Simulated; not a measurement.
# Ionising neon step by step, Ne to Ne⁹⁺

Aim: the successive ionisation energies of neon, each ion in the ground configuration that NIST lists, set against the tabulated values. Each value is a difference of total energies (Δ-SCF).

The numbers are computed with a radial shooting solver on a logarithmic mesh, Libxc functionals (scalar-relativistic Kohn-Sham, PBE, spin-polarised, spherical densities, finite nucleus; open shells are filled with parallel spins first), except any that are marked as measured or tabulated.

## Step 1: What is computed

- element: neon (Z = 10)
- charges: 0 to 9
- first configuration: [Ne]
- last configuration: 1s1

Outer shells as boxes (Hund's rule):

Ne
```
[He] core
2s [↑↓]
2p [↑↓][↑↓][↑↓]
```

Ne⁹⁺
```
1s [↑ ]
```

## Step 2: Ne, [Ne]

Settings of this run:

```text
Z 10
configuration [Ne]
relativity scalar-relativistic
functional pbe,pbe
spin polarised
nucleus finite rms 3.0055 fm
c 137.035999084
```

## Step 3: Ne⁺, [He] 2s2 2p5

Input: that of step 2 with these lines changed.

```diff
@@ -1,3 +1,3 @@
 Z 10
-configuration [Ne]
+configuration [He] 2s2 2p5 3s0 3p0
 relativity scalar-relativistic
```

## Step 4: Ne²⁺, [He] 2s2 2p4

Settings of this run:

```text
Z 10
configuration [He] 2s2 2p4 3s0 3p0
relativity scalar-relativistic
functional pbe,pbe
spin polarised
nucleus finite rms 3.0055 fm
c 137.035999084
```

## Step 5: Ne³⁺, [He] 2s2 2p3

Settings of this run:

```text
Z 10
configuration [He] 2s2 2p3
relativity scalar-relativistic
functional pbe,pbe
spin polarised
nucleus finite rms 3.0055 fm
c 137.035999084
```

## Step 6: Ne⁴⁺, [He] 2s2 2p2

Input: that of step 5 with these lines changed.

```diff
@@ -1,3 +1,3 @@
 Z 10
-configuration [He] 2s2 2p3
+configuration [He] 2s2 2p2
 relativity scalar-relativistic
```

## Step 7: Ne⁵⁺, [He] 2s2 2p1

Input: that of step 6 with these lines changed.

```diff
@@ -1,3 +1,3 @@
 Z 10
-configuration [He] 2s2 2p2
+configuration [He] 2s2 2p1
 relativity scalar-relativistic
```

## Step 8: Ne⁶⁺, [He] 2s2

Input: that of step 7 with these lines changed.

```diff
@@ -1,3 +1,3 @@
 Z 10
-configuration [He] 2s2 2p1
+configuration [He] 2s2
 relativity scalar-relativistic
```

## Step 9: Ne⁷⁺, [He] 2s1

Input: that of step 8 with these lines changed.

```diff
@@ -1,3 +1,3 @@
 Z 10
-configuration [He] 2s2
+configuration [He] 2s1
 relativity scalar-relativistic
```

## Step 10: Ne⁸⁺, [He]

Input: that of step 9 with these lines changed.

```diff
@@ -1,3 +1,3 @@
 Z 10
-configuration [He] 2s1
+configuration [He]
 relativity scalar-relativistic
```

## Step 11: Ne⁹⁺, 1s1

Input: that of step 10 with these lines changed.

```diff
@@ -1,3 +1,3 @@
 Z 10
-configuration [He]
+configuration 1s1 2s0 2p0
 relativity scalar-relativistic
```

**Question.** What will these runs give? Wanted: for each run, species; configuration; Δ-SCF; −ε(HOMO); NIST; error.

As calculated:

```tsv
species	configuration	Δ-SCF (eV)	−ε(HOMO) (eV)	NIST (eV)	error (%)
Ne	[Ne]	21.969	13.334	21.565 (exp.)	+1.9
Ne⁺	[He] 2s2 2p5	41.371	31.180	40.963 (exp.)	+1.0
Ne²⁺	[He] 2s2 2p4	63.315	51.991	63.423 (exp.)	-0.2
Ne³⁺	[He] 2s2 2p3	97.671	83.746	97.190 (semi-emp.)	+0.5
Ne⁴⁺	[He] 2s2 2p2	127.03	112.00	126.25 (exp.)	+0.6
Ne⁵⁺	[He] 2s2 2p1	158.18	142.37	157.93 (exp.)	+0.2
Ne⁶⁺	[He] 2s2	205.64	192.47	207.27 (exp.)	-0.8
Ne⁷⁺	[He] 2s1	239.91	226.30	239.10 (semi-emp.)	+0.3
Ne⁸⁺	[He]	1194.7	1136.1	1195.8 (theory)	-0.1
Ne⁹⁺	1s1	1360.8	1298.7	1362.2 (theory)	-0.1
```

**Reading.** Reference values: NIST Atomic Spectra Database (exp. measured, semi-emp. semi-empirical, theory a theoretical value adopted there). Per unit of the charge left behind, the cost jumps most at Ne⁸⁺ ([He]): from 239.91 to 1194.7 eV. There the highest level belongs to another shell. Against the measured or semi-empirical entries the Δ-SCF values err by +0.4 % on average (signed), at worst +1.9 % (Ne). Minus the highest eigenvalue gives 61 to 95 % of the Δ-SCF value along the ladder. Open shells are spherical and high-spin; term and fine-structure splittings are not resolved.

**Sources of the measured values.**

NIST Atomic Spectra Database reports: ionisation energy of Ne 21.5645 eV; ionisation energy of Ne⁺ 40.963 eV; ionisation energy of Ne²⁺ 63.4233 eV; ionisation energy of Ne⁴⁺ 126.247 eV; ionisation energy of Ne⁵⁺ 157.934 eV; ionisation energy of Ne⁶⁺ 207.271 eV.

Timing: 10 timed runs behind this took 0.03 to 3.4 s of wall time each (median 0.07 s), on one thread (processor not recorded).
